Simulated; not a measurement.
# SiSeF3 radical: single points with varied inputs

How do the results and run time of SiSeF3 radical respond when the settings are drawn wide?

Program: an electronic-structure code, Gaussian basis. Level of theory: the settings change from run to run. These are calculated values, not measurements.

### 1 The molecule

The structure was relaxed beforehand with PBE0-D4 in a triple-zeta def2 set.

SMILES `F[Si](F)(F)[Se]`, 5 atoms, charge 0, spin multiplicity 2.

Atoms are counted from 1 here; the program's logs count them from 0.

Bond lengths: F1–Si2 1.573 Å, Si2–F3 1.574 Å, Si2–F4 1.573 Å, Si2–Se5 2.236 Å. Angles: F1–Si2–F3 108.5°, F1–Si2–F4 106.3°, F1–Si2–Se5 112.7°, F3–Si2–F4 108.5°, F3–Si2–Se5 108.1°, F4–Si2–Se5 112.6°.

### 2 wB97M-V/STO-3G

Set apart from the defaults: multiplicity 4, restricted open-shell orbitals, atoms shaken by 0.03 Å.

The input, in.yaml:

```yaml
crystal:
  periodic: [false, false, false]
  atoms:
    - {symbol: F, position_ang: [0.053472, 0.040289, 1.625452]}
    - {symbol: Si, position_ang: [0.106219, -0.023675, 0.074794]}
    - {symbol: F, position_ang: [-0.419779, -1.530911, -0.318159]}
    - {symbol: F, position_ang: [1.543114, 0.063346, -0.338248]}
    - {symbol: Se, position_ang: [-1.146903, 1.473516, -0.978604]}
basis:
  gaussian: {orbitals: STO-3G}
magnetization: {spin_polarized: false, initial_magnetization: 3}
hamiltonian: {xc: {name: wB97M-V}}
```

Run with:

```sh
> dft run in.yaml --threads 4 --pin off --events-out ev --progress --plain --max-ram 10444MiB
```

The log of the run (excerpt; [...] marks lines left out):

```text
Functional definition: wB97M-V
  name "wB97M-V"
  cite "Mardirossian & Head-Gordon, J. Chem. Phys. 144, 214110 (2016) doi:10.1063/1.4952647"
  cite "Becke, J. Chem. Phys. 107, 8554 (1997) doi:10.1063/1.475007"
  cite "Vydrov & Van Voorhis, J. Chem. Phys. 133, 244103 (2010) doi:10.1063/1.3521275"
  # Of w^i u^j: cxij and so on, Table III.
[...]
  gx(w, u) = 1 - cx + cx01*u + cx10*w
  gss(w, u) = css00 + css04*u^4 + css10*w + css20*w^2 + css43*w^4*u^3
  gos(w, u) = cos00 + cos10*w + (cos20 + cos21*u)*w^2 + (cos60 + cos61*u)*w^6
[...]
      + integral(e_c_pw_mod_opposite_spin*gos(b97_w_opposite, b97_u_opposite)) + vv10(b, c)
487 factors; integrals over basis functions are off by at most 2.5e-5 eV
125 factors; integrals over basis functions are off by at most 3.9e-7 eV
[...]
mean field -80439.00610437 eV, -2956.0789508191 hartree, gradient 6.8e-6 eV, S^2 3.750000; 8 other end points of the search recorded, 0 dependent functions left out
reference -80439.00612092 eV, -2956.0789514271 hartree; 39, 36 occupied and 3, 6 virtual orbitals, 487 factors
Total energy: -80439.00612092 eV, -2956.0789514271 hartree
```

Wall time 5.5 s (4 threads of Arm Neoverse V2, shared host).

### 3 r2SCAN0/def2-mTZVPP

Set apart from the defaults: atoms shaken by 0.15 Å, high accuracy.

The input, in.yaml:

```yaml
crystal:
  periodic: [false, false, false]
  atoms:
    - {symbol: F, position_ang: [0.057052, 0.379565, 1.248592]}
    - {symbol: Si, position_ang: [-0.040250, -0.354013, 0.325208]}
    - {symbol: F, position_ang: [-0.541320, -1.475873, -0.507422]}
    - {symbol: F, position_ang: [1.465177, 0.028006, -0.566245]}
    - {symbol: Se, position_ang: [-1.327089, 1.326717, -1.127808]}
basis:
  gaussian: {orbitals: def2-mTZVPP}
magnetization: {spin_polarized: true, initial_magnetization: 1}
hamiltonian: {xc: {name: r2SCAN0}}
accuracy: high
output: {forces: true}
```

The command is unchanged.

The log of the run (excerpt; [...] marks lines left out):

```text
Functional definition: r2SCAN0
  name "r2SCAN0"
  cite "Bursch, Neugebauer, Ehlert & Grimme, J. Chem. Phys. 156, 134105 (2022) doi:10.1063/5.0086040"
  cite "Furness, Kaplan, Ning, Perdew & Sun, J. Phys. Chem. Lett. 11, 8208 (2020) doi:10.1021/acs.jpclett.0c02405"
  cite "Furness, Kaplan, Ning, Perdew & Sun, J. Phys. Chem. Lett. 11, 9248 (2020) doi:10.1021/acs.jpclett.0c03077"
  parent r2scan
[...]
2457 factors; integrals over basis functions are off by at most 6.8e-9 eV
[...]
mean field -81371.10802172 eV, -2990.3330644802 hartree, gradient 5.0e-8 eV, S^2 0.756660; 2 other end points of the search recorded, 0 dependent functions left out
[...]
reference -81371.10802376 eV, -2990.3330645551 hartree; 38, 37 occupied and 97, 98 virtual orbitals, 2457 factors
Total energy: -81371.10802376 eV, -2990.3330645551 hartree
Atom 0 at     0.057052     0.379565     1.248592 Å, force     4.254328    29.779495    42.902126 eV/Å
Atom 1 at    -0.040250    -0.354013     0.325208 Å, force    -0.902611   -22.421004   -46.210882 eV/Å
Atom 2 at    -0.541320    -1.475873    -0.507422 Å, force    -1.045082    -4.514768    -0.203276 eV/Å
Atom 3 at     1.465177     0.028006    -0.566245 Å, force    -2.506547    -1.843472     2.501781 eV/Å
Atom 4 at    -1.327089     1.326717    -1.127808 Å, force     0.199913    -1.000251     1.010251 eV/Å
Dipole moment:    -0.002819    -0.616459     0.956596 e Å
```

It took 45 s on 4 threads of Arm Neoverse V2, shared host; peak memory 1.2 GiB.

Largest force 52.398 eV/Å, dipole 5.47 D, ⟨S²⟩ 0.757.

### 4 wPBEh/6-31G

Set apart from the defaults: charge +1, multiplicity 1.

The input, in.yaml:

```yaml
crystal:
  periodic: [false, false, false]
  atoms:
    - {symbol: F, position_ang: [0.019059, 0.030180, 1.613101]}
    - {symbol: Si, position_ang: [0.076245, -0.080349, 0.044837]}
    - {symbol: F, position_ang: [-0.439514, -1.506936, -0.373521]}
    - {symbol: F, position_ang: [1.594464, 0.038525, -0.349888]}
    - {symbol: Se, position_ang: [-1.200354, 1.444980, -0.975829]}
basis:
  gaussian: {orbitals: 6-31G}
total_charge: 1
hamiltonian: {xc: {name: wPBEh}}
output: {forces: true}
```

Same command.

The log of the run (excerpt; [...] marks lines left out):

```text
Functional definition: wPBEh
  name "wPBEh"
  cite "Heyd, Scuseria & Ernzerhof, J. Chem. Phys. 118, 8207 (2003) doi:10.1063/1.1564060"
  cite "Krukau, Vydrov, Izmaylov & Scuseria, J. Chem. Phys. 125, 224106 (2006) doi:10.1063/1.2404663"
  cite "Heyd & Scuseria, J. Chem. Phys. 120, 7274 (2004) doi:10.1063/1.1668634"
  cite "Ernzerhof & Perdew, J. Chem. Phys. 109, 3313 (1998) doi:10.1063/1.476928"
  cite "Perdew, Burke & Ernzerhof, Phys. Rev. Lett. 77, 3865 (1996) doi:10.1103/PhysRevLett.77.3865"
  parent pbe
[...]
615 factors; integrals over basis functions are off by at most 3.8e-4 eV
70 factors; integrals over basis functions are off by at most 4.0e-7 eV
[...]
mean field -81337.49889263 eV, -2989.0979517671 hartree, gradient 4.0e-8 eV, S^2 0.000000; 3 other end points of the search recorded, 0 dependent functions left out
[...]
reference -81337.49892806 eV, -2989.0979530692 hartree; 37, 37 occupied and 32, 32 virtual orbitals, 615 factors
Total energy: -81337.49892806 eV, -2989.0979530692 hartree
Atom 0 at     0.019059     0.030180     1.613101 Å, force    -0.506102     0.689964     3.180672 eV/Å
Atom 1 at     0.076245    -0.080349     0.044837 Å, force     0.712576    -0.281819     0.578130 eV/Å
Atom 2 at    -0.439514    -1.506936    -0.373521 Å, force    -1.688836    -2.711472    -1.364904 eV/Å
Atom 3 at     1.594464     0.038525    -0.349888 Å, force     2.994209     0.710107    -1.182218 eV/Å
Atom 4 at    -1.200354     1.444980    -0.975829 Å, force    -1.511847     1.593221    -1.211680 eV/Å
Dipole moment:    -0.638606     0.771255    -0.510903 e Å
```

Run time: 2.6 s. Hardware: 4 threads of Arm Neoverse V2, shared host.

Largest force 3.474 eV/Å.

### 5 RPBE/def2-SVP

Options: atoms shaken by 0.03 Å, density fitting with cc-pVTZ-jkfit.

The input, in.yaml:

```yaml
crystal:
  periodic: [false, false, false]
  atoms:
    - {symbol: F, position_ang: [0.036996, 0.027839, 1.583086]}
    - {symbol: Si, position_ang: [0.079995, -0.066655, 0.067663]}
    - {symbol: F, position_ang: [-0.409382, -1.522401, -0.371748]}
    - {symbol: F, position_ang: [1.649509, 0.053686, -0.361658]}
    - {symbol: Se, position_ang: [-1.175529, 1.465501, -0.996815]}
basis:
  gaussian: {orbitals: def2-SVP, fitting: {mean_field: cc-pVTZ-jkfit}}
magnetization: {spin_polarized: true, initial_magnetization: 1}
hamiltonian: {xc: {name: RPBE}}
output: {forces: true}
```

The command is unchanged.

The log of the run (excerpt; [...] marks lines left out):

```text
Functional definition: RPBE
  name "RPBE"
  cite "Hammer, Hansen & Nørskov, Phys. Rev. B 59, 7413 (1999) doi:10.1103/PhysRevB.59.7413"
  cite "Perdew, Burke & Ernzerhof, Phys. Rev. Lett. 77, 3865 (1996) doi:10.1103/PhysRevLett.77.3865"
[...]
565 factors; integrals over basis functions are off by at most 7.0e-2 eV
[...]
mean field -81359.62735456 eV, -2989.9111577440 hartree, gradient 3.6e-8 eV, S^2 0.752187; 3 other end points of the search recorded, 0 dependent functions left out
[...]
reference -81359.62738027 eV, -2989.9111586887 hartree; 38, 37 occupied and 54, 55 virtual orbitals, 565 factors
Total energy: -81359.62738027 eV, -2989.9111586887 hartree
Atom 0 at     0.036996     0.027839     1.583086 Å, force    -0.175635     0.336815     4.711679 eV/Å
Atom 1 at     0.079995    -0.066655     0.067663 Å, force     0.872812     0.392533    -4.333066 eV/Å
Atom 2 at    -0.409382    -1.522401    -0.371748 Å, force    -0.445454    -0.953525    -0.309028 eV/Å
Atom 3 at     1.649509     0.053686    -0.361658 Å, force    -0.070618     0.062018     0.041301 eV/Å
Atom 4 at    -1.175529     1.465501    -0.996815 Å, force    -0.181105     0.162159    -0.110886 eV/Å
Dipole moment:    -0.169359     0.170515    -0.017582 e Å
```

It took 3.4 s on 4 threads of Arm Neoverse V2, shared host.

Largest force 4.727 eV/Å, dipole 1.16 D, ⟨S²⟩ 0.752.

### 6 BHLYP/STO-3G

This run has multiplicity 4, a point charge of -1.00 e beside it.

The input, in.yaml:

```yaml
crystal:
  periodic: [false, false, false]
  atoms:
    - {symbol: F, position_ang: [0.019059, 0.030180, 1.613101]}
    - {symbol: Si, position_ang: [0.076245, -0.080349, 0.044837]}
    - {symbol: F, position_ang: [-0.439514, -1.506936, -0.373521]}
    - {symbol: F, position_ang: [1.594464, 0.038525, -0.349888]}
    - {symbol: Se, position_ang: [-1.200354, 1.444980, -0.975829]}
basis:
  gaussian: {orbitals: STO-3G, point_charges: [{charge: -1.00, position_ang: [5.324, 0.699, -0.121]}]}
magnetization: {spin_polarized: true, initial_magnetization: 3}
hamiltonian: {xc: {name: BHLYP}}
output: {forces: true}
```

Same command.

The log of the run (excerpt; [...] marks lines left out):

```text
Functional definition: BHLYP
  name "BHLYP"
  cite "Becke, J. Chem. Phys. 98, 1372 (1993) doi:10.1063/1.464304"
  cite "Becke, Phys. Rev. A 38, 3098 (1988) doi:10.1103/PhysRevA.38.3098"
  cite "Lee, Yang & Parr, Phys. Rev. B 37, 785 (1988) doi:10.1103/PhysRevB.37.785"
[...]
486 factors; integrals over basis functions are off by at most 2.4e-5 eV
[...]
mean field -80436.86616791 eV, -2956.0003096047 hartree, gradient 1.1e-6 eV, S^2 3.754261; 4 other end points of the search recorded, 0 dependent functions left out
[...]
reference -80436.86626436 eV, -2956.0003131492 hartree; 39, 36 occupied and 3, 6 virtual orbitals, 486 factors
Total energy: -80436.86626436 eV, -2956.0003131492 hartree
Atom 0 at     0.019059     0.030180     1.613101 Å, force     0.344428    -0.821559     3.702714 eV/Å
Atom 1 at     0.076245    -0.080349     0.044837 Å, force     3.269521    -2.643613     2.440287 eV/Å
Atom 2 at    -0.439514    -1.506936    -0.373521 Å, force    -0.424791    -3.673209    -0.296758 eV/Å
Atom 3 at     1.594464     0.038525    -0.349888 Å, force     3.325022    -0.736885    -0.437320 eV/Å
Atom 4 at    -1.200354     1.444980    -0.975829 Å, force    -6.588993     7.832643    -5.399077 eV/Å
Dipole moment:    -0.282205     0.450455    -0.314684 e Å
```

Run time: 1.2 s. Hardware: 4 threads of Arm Neoverse V2, shared host.

Largest force 11.572 eV/Å, dipole 2.97 D, ⟨S²⟩ 3.754.

### 7 RPBE/aug-cc-pVDZ

Set apart from the defaults: atoms shaken by 0.03 Å.

The input, in.yaml:

```yaml
crystal:
  periodic: [false, false, false]
  atoms:
    - {symbol: F, position_ang: [0.053033, 0.040441, 1.691012]}
    - {symbol: Si, position_ang: [0.028698, -0.072565, 0.038598]}
    - {symbol: F, position_ang: [-0.388508, -1.530526, -0.351405]}
    - {symbol: F, position_ang: [1.531258, 0.007087, -0.330012]}
    - {symbol: Se, position_ang: [-1.179064, 1.452610, -0.977021]}
basis:
  gaussian: {orbitals: aug-cc-pVDZ}
magnetization: {spin_polarized: true, initial_magnetization: 1}
hamiltonian: {xc: {name: RPBE}}
output: {forces: true}
```

Launched as before.

The log of the run (excerpt; [...] marks lines left out):

```text
Functional definition: RPBE
  name "RPBE"
  cite "Hammer, Hansen & Nørskov, Phys. Rev. B 59, 7413 (1999) doi:10.1103/PhysRevB.59.7413"
  cite "Perdew, Burke & Ernzerhof, Phys. Rev. Lett. 77, 3865 (1996) doi:10.1103/PhysRevLett.77.3865"
[...]
1316 factors; their error is unknown
[...]
mean field -81376.75419840 eV, -2990.5405576460 hartree, gradient 2.0e-8 eV, S^2 0.752365; 3 other end points of the search recorded, 0 dependent functions left out
[...]
reference -81376.75425638 eV, -2990.5405597769 hartree; 38, 37 occupied and 94, 95 virtual orbitals, 1316 factors
Total energy: -81376.75425638 eV, -2990.5405597769 hartree
Atom 0 at     0.053033     0.040441     1.691012 Å, force    -0.288198     0.068597    -0.084390 eV/Å
Atom 1 at     0.028698    -0.072565     0.038598 Å, force    -1.459655     1.392728     2.359306 eV/Å
Atom 2 at    -0.388508    -1.530526    -0.351405 Å, force    -1.219612    -2.728414    -0.737100 eV/Å
Atom 3 at     1.531258     0.007087    -0.330012 Å, force     3.787704     0.437819    -1.005966 eV/Å
Atom 4 at    -1.179064     1.452610    -0.977021 Å, force    -0.820239     0.829269    -0.531851 eV/Å
Dipole moment:    -0.228289     0.245979    -0.243896 e Å
```

It took 11 s on 4 threads of Arm Neoverse V2, shared host.

Largest force 3.943 eV/Å, dipole 1.99 D, ⟨S²⟩ 0.752.

### 8 B2PLYP/ANO-RCC-VTZP

This run has charge -1, multiplicity 1, unrestricted orbitals, atoms shaken by 0.08 Å, a point charge of 1.00 e beside it.

The input, in.yaml:

```yaml
crystal:
  periodic: [false, false, false]
  atoms:
    - {symbol: F, position_ang: [-0.087249, 0.126162, 1.667600]}
    - {symbol: Si, position_ang: [0.005563, -0.164375, 0.029835]}
    - {symbol: F, position_ang: [-0.378172, -1.464514, -0.342670]}
    - {symbol: F, position_ang: [1.537242, 0.158788, -0.329186]}
    - {symbol: Se, position_ang: [-1.183277, 1.365135, -1.041925]}
basis:
  gaussian: {orbitals: ANO-RCC-VTZP, point_charges: [{charge: 1.00, position_ang: [6.280, -0.647, 0.047]}]}
total_charge: -1
magnetization: {spin_polarized: true, initial_magnetization: 0}
hamiltonian: {xc: {name: B2PLYP}}
output: {forces: true}
```

Launched as before.

The log of the run (excerpt; [...] marks lines left out):

```text
Functional definition: B2PLYP
  name "B2PLYP"
  cite "Grimme, J. Chem. Phys. 124, 034108 (2006) doi:10.1063/1.2148954"
  cite "Becke, Phys. Rev. A 38, 3098 (1988) doi:10.1103/PhysRevA.38.3098"
  cite "Lee, Yang & Parr, Phys. Rev. B 37, 785 (1988) doi:10.1103/PhysRevB.37.785"
[...]
1078 factors; integrals over basis functions are off by at most 7.2e-4 eV
[...]
mean field -82158.73915374 eV, -3019.2779747064 hartree, gradient 7.7e-6 eV, S^2 0.000000; 0 other end points of the search recorded, 0 dependent functions left out
17 core orbitals not correlated: weight in the atoms' cores, before any rotation towards them, 1.000 or more for the frozen orbitals, at most 0.000 for the correlated occupied ones
reference -82158.73931872 eV, -3019.2779807692 hartree; 21, 21 occupied and 129, 129 virtual orbitals, 1078 factors
second order -34.99310365 eV of doubles, -0.00000000 eV of singles
[...]
Total energy: -82168.18745670 eV, -3019.6251934360 hartree
Relativity: scalar
Atom 0 at    -0.087249     0.126162     1.667600 Å, force     0.629702    -1.252526    -0.991634 eV/Å
Atom 1 at     0.005563    -0.164375     0.029835 Å, force     0.138167    14.148174     2.380035 eV/Å
Atom 2 at    -0.378172    -1.464514    -0.342670 Å, force    -2.147803   -11.401743    -2.127967 eV/Å
Atom 3 at     1.537242     0.158788    -0.329186 Å, force     1.411507    -1.041955     0.432043 eV/Å
Atom 4 at    -1.183277     1.365135    -1.041925 Å, force     0.282212    -0.529902     0.332713 eV/Å
Dipole moment:     0.127753    -0.636015     0.209772 e Å
```

Run time: 18 s. Hardware: 4 threads of Arm Neoverse V2, shared host; peak memory 0.96 GiB.

Largest force 14.348 eV/Å, ⟨S²⟩ 0.000.

### 9 RPBE/def2-mTZVP

This run has charge +1, multiplicity 1, coordinates scaled by 1.12, D4 dispersion.

The input, in.yaml:

```yaml
crystal:
  periodic: [false, false, false]
  atoms:
    - {symbol: F, position_ang: [0.021346, 0.033802, 1.806673]}
    - {symbol: Si, position_ang: [0.085394, -0.089991, 0.050218]}
    - {symbol: F, position_ang: [-0.492256, -1.687768, -0.418343]}
    - {symbol: F, position_ang: [1.785799, 0.043148, -0.391875]}
    - {symbol: Se, position_ang: [-1.344396, 1.618377, -1.092928]}
basis:
  gaussian: {orbitals: def2-mTZVP}
total_charge: 1
hamiltonian: {xc: {name: RPBE}, dispersion: d4}
output: {forces: true}
```

The command is unchanged.

The log of the run (excerpt; [...] marks lines left out):

```text
Functional definition: RPBE
  name "RPBE"
  cite "Hammer, Hansen & Nørskov, Phys. Rev. B 59, 7413 (1999) doi:10.1103/PhysRevB.59.7413"
  cite "Perdew, Burke & Ernzerhof, Phys. Rev. Lett. 77, 3865 (1996) doi:10.1103/PhysRevLett.77.3865"
[...]
1013 factors; their error is unknown
[...]
mean field -81367.75390114 eV, -2990.2098028222 hartree, gradient 7.1e-8 eV, S^2 0.000000; 8 other end points of the search recorded, 0 dependent functions left out
[...]
reference -81367.75393488 eV, -2990.2098040624 hartree; 37, 37 occupied and 78, 78 virtual orbitals, 1013 factors
Total energy: -81368.12655214 eV, -2990.2234974939 hartree
Atom 0 at     0.021346     0.033802     1.806673 Å, force    -0.107831    -0.011737    -4.012345 eV/Å
Atom 1 at     0.085394    -0.089991     0.050218 Å, force     2.351476    -2.597886     1.889322 eV/Å
Atom 2 at    -0.492256    -1.687768    -0.418343 Å, force     0.924500     3.658864     0.753166 eV/Å
Atom 3 at     1.785799     0.043148    -0.391875 Å, force    -3.936629    -0.028485     0.759050 eV/Å
Atom 4 at    -1.344396     1.618377    -1.092928 Å, force     0.768483    -1.020756     0.610807 eV/Å
Dipole moment:    -0.574996     0.668835    -0.460557 e Å
```

It took 5.5 s on 4 threads of Arm Neoverse V2, shared host.

Largest force 4.014 eV/Å.

### 10 wB97X/ANO-RCC-VTZP

The input, in.yaml:

```yaml
crystal:
  periodic: [false, false, false]
  atoms:
    - {symbol: F, position_ang: [0.019059, 0.030180, 1.613101]}
    - {symbol: Si, position_ang: [0.076245, -0.080349, 0.044837]}
    - {symbol: F, position_ang: [-0.439514, -1.506936, -0.373521]}
    - {symbol: F, position_ang: [1.594464, 0.038525, -0.349888]}
    - {symbol: Se, position_ang: [-1.200354, 1.444980, -0.975829]}
basis:
  gaussian: {orbitals: ANO-RCC-VTZP}
magnetization: {spin_polarized: true, initial_magnetization: 1}
hamiltonian: {xc: {name: wB97X}}
output: {forces: true}
```

The command is unchanged.

The log of the run (excerpt; [...] marks lines left out):

```text
Functional definition: wB97X
  name "wB97X"
  cite "Chai & Head-Gordon, J. Chem. Phys. 128, 084106 (2008) doi:10.1063/1.2834918"
  cite "Becke, J. Chem. Phys. 107, 8554 (1997) doi:10.1063/1.475007"
[...]
  # The coefficients of nought are those of the uniform gas.
[...]
      + exact_x_lr(omega)
[...]
      + integral(e_c_pw_opposite_spin*poly(b97_u_opposite, 1, cos1, cos2, cos3, cos4))
1437 factors; their error is unknown
285 factors; integrals over basis functions are off by at most 3.3e-6 eV
[...]
mean field -82182.55694464 eV, -3020.1532623777 hartree, gradient 3.9e-6 eV, S^2 0.752779; 2 other end points of the search recorded, 0 dependent functions left out
[...]
reference -82182.55689618 eV, -3020.1532605967 hartree; 38, 37 occupied and 129, 130 virtual orbitals, 1437 factors
Total energy: -82182.55689618 eV, -3020.1532605967 hartree
Relativity: scalar
Atom 0 at     0.019059     0.030180     1.613101 Å, force    -0.013630     0.018638     0.341763 eV/Å
Atom 1 at     0.076245    -0.080349     0.044837 Å, force    -0.265967     0.339961    -0.211542 eV/Å
Atom 2 at    -0.439514    -1.506936    -0.373521 Å, force    -0.104267    -0.317510    -0.086020 eV/Å
Atom 3 at     1.594464     0.038525    -0.349888 Å, force     0.330450     0.018909    -0.087289 eV/Å
Atom 4 at    -1.200354     1.444980    -0.975829 Å, force     0.053414    -0.059999     0.043089 eV/Å
Dipole moment:    -0.156846     0.202808    -0.125517 e Å
```

Wall time 35 s (4 threads of Arm Neoverse V2, shared host); peak memory 1.4 GiB.

Largest force 0.481 eV/Å, dipole 1.37 D, ⟨S²⟩ 0.753.

### 11 All runs side by side

```
              level  charge  multiplicity               geometry  functions  energy (eV)   time
     wB97M-V/STO-3G       0             4                 shaken         42   -80439.006  5.5 s
r2SCAN0/def2-mTZVPP       0             2                 shaken        135   -81371.108   45 s
        wPBEh/6-31G       1             1                relaxed         69   -81337.499  2.6 s
      RPBE/def2-SVP       0             2                 shaken         92   -81359.627  3.4 s
       BHLYP/STO-3G       0             4  relaxed, point charge         42   -80436.866  1.2 s
   RPBE/aug-cc-pVDZ       0             2                 shaken        132   -81376.754   11 s
B2PLYP/ANO-RCC-VTZP      -1             1   shaken, point charge        167   -82168.187   18 s
    RPBE/def2-mTZVP       1             1                 scaled        115   -81368.127  5.5 s
 wB97X/ANO-RCC-VTZP       0             2                relaxed        167   -82182.557   35 s
```

### 12 Summary of results

```
quantity                      value
    runs                          9
quickest        BHLYP/STO-3G, 1.2 s
 slowest  r2SCAN0/def2-mTZVPP, 45 s
```

In words: The runs differ in state or geometry as well as level, so their energies can't be set against each other. r2SCAN0/def2-mTZVPP took 38 times as long as BHLYP/STO-3G. The jobs differ in tasks and options as well as level. At the PBE0-D4/def2-TZVP geometry and in the same state, runs without warnings or point charges leave forces up to 0.48 eV/Å (wB97X/ANO-RCC-VTZP), against 52.4 eV/Å where the atoms were moved.
